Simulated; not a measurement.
**CoAu4: magnetic order and moments**

This session on CoAu4 sets out to make a base run at the listed cell, then find which magnetic order is lowest.

Program: an electronic-structure code. Level of theory: DFT PBE, scalar-relativistic, plane waves, PAW. These are calculated values, not measurements.

## 1. The system as given

Symmetry: R-3m, No. 166, trigonal system. The conventional cell has a = 2.906 Å, b = 2.906 Å, c = 34.998 Å, α = 90.00°, β = 90.00°, γ = 120.00°. Co (site symmetry -3m) has 6 Au at 2.69 Å and 6 Co at 2.91 Å as nearest neighbours. Au (site symmetry 3m) is surrounded by 3 Co at 2.69 Å and 9 Au at 2.91 to 3.00 Å. Au (site symmetry 3m) has 12 Au at 2.91 to 3.00 Å as nearest neighbours.

Coordinates:

```
CELL_PARAMETERS angstrom
1.45277 0.83876 11.66605
-1.45277 0.83876 11.66605
0.00000 -1.67752 11.66605
ATOMIC_POSITIONS crystal
Co 0.00000 0.00000 0.00000
Au 0.39333 0.39333 0.39333
Au 0.79772 0.79772 0.79772
Au 0.20228 0.20228 0.20228
Au 0.60667 0.60667 0.60667
```

Source of the structure: the Materials Project (structure only). It is taken as it stands there.

## 2. A first look at the start

input.yaml

```yaml
crystal:
  lattice:
    - [1.4527740273, 0.8387594758, 11.6660546018]
    - [-1.4527740273, 0.8387594758, 11.6660546018]
    - [0.0, -1.6775189515, 11.6660546018]
  atoms:
    - { symbol: Co, position: [0.0, 0.0, 0.0], spin: 3.0 }
    - { symbol: Au, position: [0.393332, 0.393332, 0.393332] }
    - { symbol: Au, position: [0.797717, 0.797717, 0.797717] }
    - { symbol: Au, position: [0.202283, 0.202283, 0.202283] }
    - { symbol: Au, position: [0.606668, 0.606668, 0.606668] }
basis:
  ecutwfc: 420
kpoints:
  mp_grid: { grid: [6, 6, 6] }
hamiltonian:
  xc: pbe
scf:
  occupations: { method: gaussian, width: 0.1 }
output:
  forces: true
  stress: true
  eigenvalues: true
  populations: true
magnetization:
  spin_polarized: true
```

The run is started by

```
dft run input.yaml --threads 1 --pin off --max-ram 2560MiB --backend cpu --events-out ev --progress --plain --runs-dir out
```

What it wrote (excerpt; [...] marks lines left out):

```text
[...]
SCF converged after 16 iterations
Magnetization: 1.9025 μB (47.4512 up, 45.5488 down)
Absolute magnetization: 2.1722 μB (∫|ρ↑−ρ↓|, with the PAW one-centre terms)
Spin contamination: 0.1631 ħ² per cell (⟨S²⟩ above its minimum at these occupations)
Per-site moments (μB) at R_I (Å): [(1.931212754489726, 1.1086516824024115), (0.023118017831595363, 1.1086516824024115), (0.006728868442614185, 1.1985385725463014), (0.006728868442614053, 1.1985385725463014), (0.02311801783159557, 1.1086516824024115)]
Free energy (F): -57722.661279 eV
[...]
E sigma→0 (E₀):  -57722.651806 eV
Entropy (-TS):   -0.018945 eV (-3.789 meV/atom)
Fermi energy:    18.538314 eV
[...]
  atom   2  Au     0.00000000     0.00000000     0.01634945
  atom   3  Au     0.00000000    -0.00000000    -0.02571584
  atom   4  Au    -0.00000000     0.00000000     0.02571584
  atom   5  Au     0.00000000    -0.00000000    -0.01634945
[...]
--- Stress (GPa, compression-positive) ---
       -1.533232       0.000000      -0.000000
        0.000000      -1.533232      -0.000000
       -0.000000      -0.000000      -2.270115
  P = ⅓ Tr σ = -1.7789 GPa (-17.789 kbar)
--- Band table (eV; the first three rows and the last of 64) ---
[...]
--- Löwdin populations: 5 sites ---
  site symbol       q [e]    m [muB]
     0     Co     16.6990     1.9040
     1     Au     18.8329     0.0388
     2     Au     18.8647     0.0019
     3     Au     18.8647     0.0019
     4     Au     18.8329     0.0388
  spilling = 0.009740 (of n_electrons = 93.000000)
```

Run time: 73 s. Hardware: 1 thread of AMD EPYC (Zen 3), shared host; peak memory 0.54 GiB.

Site by site:

```tsv
atom	moment in the atom's sphere (μB)	Löwdin electrons
Co1	1.93	16.70
Au2	0.02	18.83
Au3	0.01	18.86
Au4	0.01	18.86
Au5	0.02	18.83
```

The Löwdin counts miss 0.91 of the 93 electrons, which the atomic orbitals do not span, so they are no charges.

Read-out: pressure -1.8 GPa, largest force 0.03 eV/Å, gap on this mesh none (metal). By this gap the next run takes a mesh of 12×12×12.

## 3. Base run on a denser mesh

input.yaml, as its differences from that of step 2:

```diff
@@ -6,3 +6,3 @@
   atoms:
-    - { symbol: Co, position: [0.0, 0.0, 0.0], spin: 3.0 }
+    - { symbol: Co, position: [0.0, 0.0, 0.0], spin: 2.12 }
     - { symbol: Au, position: [0.393332, 0.393332, 0.393332] }
@@ -14,3 +14,3 @@
 kpoints:
-  mp_grid: { grid: [6, 6, 6] }
+  mp_grid: { grid: [12, 12, 12] }
 hamiltonian:
@@ -24,2 +24,6 @@
   populations: true
+  write_density: true
+  write_potential: true
+  elf: true
+  volumetric_format: npy
 magnetization:
```

The run is started by

```
dft run input.yaml --threads 1 --pin off --max-ram 2560MiB --backend cpu --events-out ev --progress --plain --runs-dir out
```

What it wrote:

```text
Warning: RAYON_NUM_THREADS=1 ignored (pool sized by the plan → 1); use --threads N
basis.fft_grid_basis auto: the FFT boxes are laid along the combinations [[1, -1, 0], [0, 1, 0], [0, -1, 1]] of the cell's own vectors, 2.906, 11.786 and 2.906 Å long. The dense box has 20×80×20 points. Along the cell's own vectors, as sized, it would have 80×80×80, 16.00 times as many. Of the 12 symmetry operations that the crystal satisfies within crystal.symmetry.tolerance (time reversal apart; of a slab, those that keep its plane) the dense box along the cell's own vectors carries 12, and the one as laid loses 8 of those. basis.fft_grid_basis: typed keeps the cell's own vectors: state it where this run's energies or levels are differenced outside the engine with another run's, or held beside a run that keeps those vectors. Those combinations have planes normal to reciprocal vector 3, as the cell's own vectors have. Each planar average written beside output.write_density, output.write_potential has a row for each plane of the box: 20. The volumetric files lie along those combinations, not along the cell's own vectors: a cube or XSF file states them, and fields.json those of NumPy files.
Engine: dft, x86_64-unknown-linux-gnu
Pseudopotentials: kind: paw
Pseudopotential: Co, paw, valence charge 17, recommended cutoff 420 eV (normal), Co.paw
Pseudopotential: Au, paw, valence charge 19, recommended cutoff 420 eV (normal), Au.paw
Functional definition: PBE
  parameter kappa = 0.804
  parameter beta = 0.06672455060314922
  exchange = pbe_x(kappa = kappa, mu = beta*pi^2/3)
  correlation = pbe_c(beta = beta)
Crystal: 5 atoms, lattice volume = 85.292 Å³
Basis set: ecut = 420 eV, 1653 PW (Γ), FFT grids on a1−a2, a2, −a2+a3, exchange–correlation on 40×160×40 points (8 copies of the dense FFT grid, shifted against one another)
Bands: 58, of which v1, the nominal top of the filled ones, is band 47 counted from 1 (46 counted from 0)
Symmetry: 12 space group operations
Space group: R-3m (ITA 166), of the structure as read, at distance tolerance 4.4e-5 Å
Magnetic group: BNS 166.97 (UNI 1327), of the structure as read, at distance tolerance 4.4e-5 Å
k-points: 189 of 1728
Non-local potential: Co, projectors of the file, l = 0: 3, l = 1: 2, l = 2: 3, l = 3: 1
Non-local potential: Au, projectors of the file, l = 0: 3, l = 1: 2, l = 2: 2, l = 3: 1
PAW form: soft (Blöchl's): semilocal exchange-correlation on the pseudo side does not see the compensation charge
PAW one-centre angular grid: Co, 590 points (default); XC on 64 Gauss nodes
PAW one-centre angular grid: Au, 590 points (default); XC on 64 Gauss nodes
Initial density: superposition of atomic densities (chi_scale 0.1, normalization cell, long waves of neutral atoms (reshape's long-wave potential 2.53 eV rms, cloud 2.62 Å wide))
Starting moments: Σ|m| = 2.12 μB on 1 of 5 sites
Initial wavefunctions: pseudopotential atomic-orbital guess
Functional: x = pbe(κ = 0.804, μ = 0.2195149727645171), c = pbe(β = 0.06672455060314922)
SCF iter   1: F=—  HF=-57726.365598 eV  |F-HF|=—  |Δ(HF+E_count)|=         —  Δρ=2.16e-1 (↑7.14e-2 ↓2.16e-1)  dr2=1.64e2  dr2_m=6.63e0  M=0.194 μB ∫|m|=0.287 μB  β_m=0.30  ethr=3.10e-3  ⟨swp⟩=6.0  Hψ=74222  notcnv=0  defer=298
Mixer restart at iter 1: flushing history
preconditioner: auto → Kerker (q_TF=auto, 2.768 Å⁻¹)  [metal: Δε(μ)=0.000 eV  Ē_g=9.276 eV  σ=0.100 eV  W_gap=0.00  n_scr=34 (ndim 8)  ℏωp=29.3 eV  f_vac=0.000  D(μ)=4.87/eV (n_scr^D=58)]
spin=Collinear: Kerker preconditioning applied to the charge; magnetization (m = ρ↑ − ρ↓) channel mixes plain (no charge-response kernel on spin).
SCF iter   2: F=—  HF=-57726.597261 eV  |F-HF|=—  |Δ(HF+E_count)|=   2.32e-1  Δρ=6.01e-2 (↑4.34e-2 ↓6.01e-2)  dr2=4.24e1  dr2_m=7.56e-1  M=0.804 μB ∫|m|=0.959 μB  β_m=0.36  ethr=3.10e-3  ⟨swp⟩=3.2  Hψ=48442  notcnv=0  defer=1696
SCF iter   3: F=—  HF=-57724.092247 eV  |F-HF|=—  |Δ(HF+E_count)|=    2.51e0  Δρ=3.33e-2 (↑2.02e-2 ↓3.33e-2)  dr2=2.22e1  dr2_m=1.00e-1  M=0.866 μB ∫|m|=1.086 μB  β_m=0.39  ethr=3.10e-3  ⟨swp⟩=2.5  Hψ=35972  notcnv=0  defer=1759
SCF iter   4: F=—  HF=-57722.443185 eV  |F-HF|=—  |Δ(HF+E_count)|=    1.65e0  Δρ=3.16e-2 (↑1.65e-2 ↓3.16e-2)  dr2=4.68e0  dr2_m=2.63e-1  M=1.239 μB ∫|m|=1.483 μB  β_m=0.46  ethr=3.10e-3  ⟨swp⟩=2.8  Hψ=31314  notcnv=0  defer=1637
SCF iter   5: F=—  HF=-57722.569186 eV  |F-HF|=—  |Δ(HF+E_count)|=         —  Δρ=4.79e-2 (↑1.35e-2 ↓4.79e-2)  dr2=1.13e0  dr2_m=6.54e-1  M=1.829 μB ∫|m|=2.065 μB  β_m=0.69  ethr=3.10e-3  ⟨swp⟩=2.3  Hψ=29683  notcnv=0  defer=1539
Mixer restart at iter 5: flushing history
SCF iter   6: F=—  HF=-57722.893309 eV  |F-HF|=—  |Δ(HF+E_count)|=   3.24e-1  Δρ=2.04e-2 (↑2.04e-2 ↓8.45e-3)  dr2=8.48e-2  dr2_m=1.33e-1  M=1.844 μB ∫|m|=2.101 μB  β_m=0.78  ethr=1.22e-3  ⟨swp⟩=2.2  Hψ=42347  notcnv=0  defer=1550
SCF iter   7: F=—  HF=-57722.832723 eV  |F-HF|=—  |Δ(HF+E_count)|=   6.06e-2  Δρ=2.53e-2 (↑5.76e-3 ↓2.53e-2)  dr2=7.84e-1  dr2_m=7.76e-2  M=1.981 μB ∫|m|=2.259 μB  β_m=0.78  ethr=9.12e-5  ⟨swp⟩=2.1  Hψ=44268  notcnv=0  defer=1513
SCF iter   8: F=—  HF=-57722.774758 eV  |F-HF|=—  |Δ(HF+E_count)|=   5.80e-2  Δρ=6.43e-3 (↑1.97e-3 ↓6.43e-3)  dr2=2.07e-2  dr2_m=6.02e-3  M=1.907 μB ∫|m|=2.194 μB  β_m=0.87  ethr=9.12e-5  ⟨swp⟩=2.2  Hψ=41254  notcnv=0  defer=1523
SCF iter   9: F=—  HF=-57722.788489 eV  |F-HF|=—  |Δ(HF+E_count)|=   1.37e-2  Δρ=4.08e-3 (↑1.03e-3 ↓4.08e-3)  dr2=2.43e-2  dr2_m=2.19e-3  M=1.870 μB ∫|m|=2.153 μB  β_m=0.93  ethr=2.23e-5  ⟨swp⟩=2.0  Hψ=42618  notcnv=0  defer=1513
SCF iter  10: F=—  HF=-57722.790240 eV  |F-HF|=—  |Δ(HF+E_count)|=   1.75e-3  Δρ=2.72e-3 (↑1.20e-3 ↓2.72e-3)  dr2=1.52e-2  dr2_m=5.22e-4  M=1.865 μB ∫|m|=2.146 μB  β_m=0.97  ethr=2.23e-5  ⟨swp⟩=1.0  Hψ=21924  notcnv=0  defer=1516
SCF iter  11: F=—  HF=-57722.789954 eV  |F-HF|=—  |Δ(HF+E_count)|=   2.86e-4  Δρ=8.55e-4 (↑2.47e-4 ↓8.55e-4)  dr2=1.03e-3  dr2_m=8.41e-5  M=1.884 μB ∫|m|=2.164 μB  β_m=0.98  ethr=1.63e-5  ⟨swp⟩=2.0  Hψ=24444  notcnv=0  defer=1531
SCF iter  12: F=—  HF=-57722.790024 eV  |F-HF|=—  |Δ(HF+E_count)|=   7.06e-5  Δρ=5.85e-4 (↑2.49e-4 ↓5.85e-4)  dr2=7.07e-4  dr2_m=2.55e-5  M=1.884 μB ∫|m|=2.163 μB  β_m=0.99  ethr=1.11e-6  ⟨swp⟩=1.0  Hψ=22249  notcnv=0  defer=1531
SCF iter  13: F=—  HF=-57722.790008 eV  |F-HF|=—  |Δ(HF+E_count)|=   1.68e-5  Δρ=1.24e-4 (↑1.74e-5 ↓1.24e-4)  dr2=1.17e-5  dr2_m=3.15e-6  M=1.879 μB ∫|m|=2.158 μB  β_m=1.00  ethr=7.61e-7  ⟨swp⟩=2.0  Hψ=23514  notcnv=0  defer=1530
SCF iter  14: F=—  HF=-57722.790010 eV  |F-HF|=—  |Δ(HF+E_count)|=   2.89e-6  Δρ=1.93e-5 (↑1.37e-5 ↓1.93e-5)  dr2=1.28e-6  dr2_m=9.54e-8  M=1.880 μB ∫|m|=2.158 μB  β_m=1.00  ethr=1.25e-8  ⟨swp⟩=2.0  Hψ=38167  notcnv=0  defer=1530
SCF iter  15: F=—  HF=-57722.790011 eV  |F-HF|=—  |Δ(HF+E_count)|=   3.42e-8  Δρ=2.34e-5 (↑8.02e-6 ↓2.34e-5)  dr2=1.46e-6  dr2_m=5.92e-8  M=1.880 μB ∫|m|=2.159 μB  β_m=1.00  ethr=1.38e-9  ⟨swp⟩=2.1  Hψ=25032  notcnv=0  defer=1530
SCF iter  16: F=—  HF=-57722.790010 eV  |F-HF|=—  |Δ(HF+E_count)|=   3.71e-8  Δρ=7.33e-6 (↑1.61e-6 ↓7.33e-6)  dr2=1.09e-7  dr2_m=9.52e-9  M=1.880 μB ∫|m|=2.158 μB  β_m=1.00  ethr=1.38e-9  ⟨swp⟩=1.9  Hψ=22921  notcnv=0  defer=1530
SCF iter  17: F=—  HF=-57722.790010 eV  |F-HF|=—  |Δ(HF+E_count)|=   1.11e-9  Δρ=2.43e-6 (↑2.43e-6 ↓1.72e-6)  dr2=3.35e-9  dr2_m=2.64e-9  M=1.880 μB ∫|m|=2.158 μB  β_m=0.92  ethr=1.17e-10  ⟨swp⟩=1.8  Hψ=23988  notcnv=0  defer=1530
SCF iter  18: F=-57722.790010 eV  HF=-57722.790010 eV  |F-HF|=3.97e-9  |Δ(HF+E_count)|=  8.22e-10  Δρ=1.68e-6 (↑4.33e-7 ↓1.68e-6)  dr2=4.42e-9  dr2_m=3.46e-10  M=1.880 μB ∫|m|=2.158 μB  ethr=3.60e-12  ⟨swp⟩=12.0  Hψ=140426  notcnv=0
SCF 1 converged in 18 iterations: F = -57722.790010 eV  dr2 = 4.42e-9
SCF converged after 18 iterations
Magnetization: 1.8798 μB (47.4399 up, 45.5601 down)
Absolute magnetization: 2.1613 μB (∫|ρ↑−ρ↓|, with the PAW one-centre terms)
Spin contamination: 0.1477 ħ² per cell (⟨S²⟩ above its minimum at these occupations)
Per-site moments (μB) at R_I (Å): [(1.930790806531837, 1.1086516824024115), (0.022819393743483508, 1.1086516824024115), (-0.0025089579602730547, 1.1985385725463014), (-0.002508957960273586, 1.1985385725463014), (0.022819393743483518, 1.1086516824024115)]
Free energy (F): -57722.790010 eV
Harris-Foulkes:  -57722.790010 eV  (|F-HF|=3.97e-9)
Internal energy: -57722.769842 eV  (E = F + TS)
E sigma→0 (E₀):  -57722.779926 eV
Entropy (-TS):   -0.020168 eV (-4.034 meV/atom)
Fermi energy:    18.524599 eV
--- Per-component energies (eV) ---
  E_band       = -1221.109595
  E_kinetic    = 2863.458324
  E_local      = -10488.969223  (includes V_loc(G=0)·N_el)
  E_nonlocal   = 756.257094
  E_hartree    = 4443.594938
  E_xc         = -1067.474058
  E_vxc        = -1301.274893  (∫ρ·V_xc dr)
  E_paw        = -40343.871357  (= ΣΔE_a)
  E_vpaw       = -1937.779516  (= ΣTr[D̂ρ^β])
  E_aug_tail   = 0.005704  (compensation charges beyond the density's cutoff)
  E_ewald      = -13885.771263
  E_smearing   = -0.020168  (= −TS)
  E_closure    = -0.000000  (closes the sum)
  Σ components = -57722.790010   (vs F -57722.790010, Δ=0.00e0)
--- Forces (eV/Å), atoms counted from 1 ---
  atom   1  Co    -0.00000000     0.00000000    -0.00000000
  atom   2  Au     0.00000000     0.00000000     0.02446895
  atom   3  Au     0.00000000    -0.00000000    -0.00166506
  atom   4  Au    -0.00000000     0.00000000     0.00166506
  atom   5  Au    -0.00000000    -0.00000000    -0.02446895
  max |Σ_I F_I| component: 3.47e-18 eV/Å
--- Stress (GPa, compression-positive) ---
       -2.395121       0.000000      -0.000000
        0.000000      -2.395121       0.000000
       -0.000000       0.000000      -1.713039
  P = ⅓ Tr σ = -2.1678 GPa (-21.678 kbar)
--- Band table (eV; the first three rows and the last of 378) ---
  k-point 0 ↑: bands = ["-86.9350", "-86.9350", "-86.7294", "-86.7263", "-77.5221", "-40.8702", "-40.7391", "-40.7391", "-38.4187", "-38.4141", "-38.2881", "-38.2881", "-38.2879", "-38.2879", "-38.1930", "-38.1242", "-38.1161", "-38.1161", "-38.1067", "-38.1067", "9.3095", "10.2883", "10.6671", "11.5096", "12.5366", "13.7504", "13.8398", "14.0350", "14.0350", "14.1154", "14.1154", "14.2743", "14.2743", "14.2774", "14.2774", "15.1302", "15.1302", "15.4460", "15.4460", "15.6320", "15.6320", "15.7291", "16.2745", "16.2745", "16.4643", "16.4836", "16.4836", "16.5458", "16.9242", "16.9242", "23.4254", "24.7116", "31.5140", "31.5299", "33.0650", "33.3296", "33.9414", "34.0772"]
  k-point 1 ↑: bands = ["-86.9345", "-86.9345", "-86.7288", "-86.7258", "-77.5218", "-40.8698", "-40.7419", "-40.7398", "-38.4171", "-38.4130", "-38.2985", "-38.2985", "-38.2907", "-38.2905", "-38.1913", "-38.1296", "-38.1209", "-38.1189", "-38.1168", "-38.1091", "9.5209", "10.4895", "10.8698", "11.6970", "12.6313", "13.6776", "13.7914", "13.9607", "14.0315", "14.1537", "14.2173", "14.2468", "14.2484", "14.3855", "14.4043", "15.0003", "15.1289", "15.1920", "15.3029", "15.3180", "15.6102", "15.7314", "16.1050", "16.1185", "16.2218", "16.4730", "16.5259", "16.9501", "17.4573", "17.5336", "23.5348", "24.8378", "31.5244", "31.8549", "32.9825", "33.3053", "33.6792", "34.0781"]
  k-point 2 ↑: bands = ["-86.9332", "-86.9332", "-86.7274", "-86.7247", "-77.5211", "-40.8686", "-40.7496", "-40.7418", "-38.4128", "-38.4098", "-38.3273", "-38.3268", "-38.2979", "-38.2978", "-38.1874", "-38.1563", "-38.1432", "-38.1267", "-38.1223", "-38.1158", "10.1234", "11.0308", "11.4105", "12.1786", "12.8478", "13.4563", "13.6910", "13.7950", "13.8638", "14.0345", "14.2318", "14.4379", "14.4543", "14.6131", "14.6762", "14.7251", "14.7441", "15.0270", "15.1636", "15.2867", "15.4096", "15.7895", "16.1019", "16.1469", "16.2163", "16.5467", "16.6387", "16.9980", "18.2834", "18.6356", "23.8352", "25.2752", "30.3972", "31.3415", "31.9304", "32.3117", "32.7772", "32.9934"]
  k-point 188 ↓: bands = ["-86.9149", "-86.9149", "-86.7285", "-86.7254", "-75.2700", "-38.6684", "-38.5464", "-38.5464", "-38.3835", "-38.3594", "-38.2684", "-38.2684", "-38.2672", "-38.2672", "-38.1911", "-38.1234", "-38.1146", "-38.1146", "-38.1053", "-38.1053", "9.5445", "9.7105", "11.1063", "11.4348", "12.6440", "13.7894", "14.0767", "14.0767", "14.1529", "14.1529", "14.2572", "14.2572", "14.2877", "14.2877", "14.3411", "14.4533", "15.3084", "15.3084", "15.4490", "15.4490", "15.8213", "15.8213", "16.2260", "16.2260", "17.3546", "18.0575", "18.1634", "18.1634", "18.9293", "18.9293", "21.8546", "27.5604", "28.4132", "32.8762", "32.9495", "33.6454", "33.8396", "34.9113"]
--- Löwdin populations: 5 sites ---
  site symbol       q [e]    m [muB]
     0     Co     16.7014     1.9075
     1     Au     18.8353     0.0379
     2     Au     18.8677    -0.0086
     3     Au     18.8677    -0.0086
     4     Au     18.8353     0.0379
  spilling = 0.009599 (of n_electrons = 93.000000)
```

Wall time 8 min (1 thread of AMD EPYC (Zen 3), shared host); peak memory 1.3 GiB.

By site:

```tsv
atom	moment in the atom's sphere (μB)	Löwdin electrons
Co1	1.93	16.70
Au2	0.02	18.84
Au3	0.00	18.87
Au4	0.00	18.87
Au5	0.02	18.84
```

The Löwdin counts miss 0.89 of the 93 electrons, which the atomic orbitals do not span, so they are no charges.

Axes a, b and c in the maps are those of this run's conventional cell (a, b, c = 2.906, 2.906, 34.998 Å).

Density in a lattice plane of the grid's cell (edges 2.91 and 35.00 Å, at 0.000 of the third edge), which holds Co and Au.

Ten even steps from '0' (0.09 e/Å³) to '9' (57.00 e/Å³):
```
000000
000000
000000
210001
000000
000000
000000
210001
000000
000000
000000
210001
000000
000000
000000
210001
000000
000000
000000
910001
```
Columns run along the first of these edges and rows up along the second, over one cell in 6 and 20 even steps from the bottom left corner. Atoms in the plane (fractional): Co at (0.00, 0.00), Au at (0.00, 0.39), Au at (0.00, 0.80), Au at (1.00, 0.20), Au at (0.00, 0.61).

ELF in the same plane.

Values, 12 rows by 6 columns:
```
0.13 0.16 0.22 0.24 0.22 0.16
0.23 0.21 0.17 0.17 0.17 0.21
0.18 0.19 0.22 0.26 0.22 0.19
0.26 0.21 0.16 0.20 0.16 0.21
0.46 0.37 0.22 0.17 0.22 0.37
0.10 0.12 0.16 0.18 0.16 0.12
0.46 0.37 0.22 0.17 0.22 0.37
0.26 0.21 0.16 0.20 0.16 0.21
0.18 0.19 0.22 0.26 0.22 0.19
0.23 0.21 0.17 0.17 0.17 0.21
0.13 0.16 0.22 0.24 0.22 0.16
0.98 0.66 0.17 0.25 0.17 0.66
```
Columns run along the first of these edges and rows up along the second, over one cell in 6 and 12 even steps from the bottom left corner. Atoms in the plane (fractional): Co at (0.00, 0.00), Au at (0.00, 0.39), Au at (0.00, 0.80), Au at (1.00, 0.20), Au at (0.00, 0.61).

Both are smooth fields of the valence electrons: close to the nuclei they are not physical.

Spin density (up less down) in a lattice plane of the grid's cell (edges 2.91 and 35.00 Å, at 0.000 of the third edge), which holds Co and Au.

Values in e/Å³, 12 rows by 6 columns:
```
 0.00  0.00  0.00  0.00  0.00  0.00
 0.00  0.00  0.00  0.00  0.00  0.00
 0.00  0.00  0.00  0.00  0.00  0.00
-0.01 -0.01  0.03  0.09  0.03 -0.01
 0.01  0.01  0.00  0.00  0.00  0.01
 0.00  0.00  0.00  0.00  0.00  0.00
 0.01  0.01  0.00  0.00  0.00  0.01
-0.01 -0.01  0.03  0.09  0.03 -0.01
 0.00  0.00  0.00  0.00  0.00  0.00
 0.00  0.00  0.00  0.00  0.00  0.00
 0.00  0.00  0.00  0.00  0.00  0.00
 8.23  1.01  0.04 -0.01  0.04  1.01
```
Columns run along the first of these edges and rows up along the second, over one cell in 6 and 12 even steps from the bottom left corner. Atoms in the plane (fractional): Co at (0.00, 0.00), Au at (0.00, 0.39), Au at (0.00, 0.80), Au at (1.00, 0.20), Au at (0.00, 0.61).

Read-out: -11544.5560 eV/atom at zero smearing, pressure -2.17 GPa, largest force 0.024 eV/Å and no gap on the mesh. Site moments in spheres: Co +1.93 μB; cell moment 1.88 μB.

## 4. Magnetic start: no spin polarisation

input.yaml, as its differences from that of step 3:

```diff
@@ -6,3 +6,3 @@
   atoms:
-    - { symbol: Co, position: [0.0, 0.0, 0.0], spin: 2.12 }
+    - { symbol: Co, position: [0.0, 0.0, 0.0] }
     - { symbol: Au, position: [0.393332, 0.393332, 0.393332] }
@@ -19,2 +19,3 @@
   occupations: { method: gaussian, width: 0.1 }
+  lower_state_search: "off"
 output:
@@ -23,8 +24 @@
   eigenvalues: true
-  populations: true
-  write_density: true
-  write_potential: true
-  elf: true
-  volumetric_format: npy
-magnetization:
-  spin_polarized: true
```

The run is started by

```
dft run input.yaml --threads 1 --pin off --max-ram 2560MiB --backend cpu --events-out ev --progress --plain --runs-dir out
```

What it wrote (excerpt; [...] marks lines left out):

```text
Warning: RAYON_NUM_THREADS=1 ignored (pool sized by the plan → 1); use --threads N
[...]
[... 4 set-up lines as earlier in the session ...]
[...]
Crystal: 5 atoms, lattice volume = 85.292 Å³
[...]
  atom   2  Au     0.00000000    -0.00000000    -0.08204603
  atom   3  Au     0.00000000    -0.00000000    -0.04091990
  atom   4  Au    -0.00000000     0.00000000     0.04091990
  atom   5  Au    -0.00000000     0.00000000     0.08204603
[...]
--- Stress (GPa, compression-positive) ---
       -4.104423       0.000000      -0.000000
        0.000000      -4.104423       0.000000
       -0.000000       0.000000      -3.418845
  P = ⅓ Tr σ = -3.8759 GPa (-38.759 kbar)
--- Band table (eV; the first three rows and the last of 189) ---
[...]
```

Wall time 93 s (1 thread of AMD EPYC (Zen 3), shared host); peak memory 0.81 GiB.

Result: -11544.4733 eV/atom at zero smearing, pressure -3.88 GPa, largest force 0.082 eV/Å and no gap on the mesh.

(Part 1 of 3 ends here.)
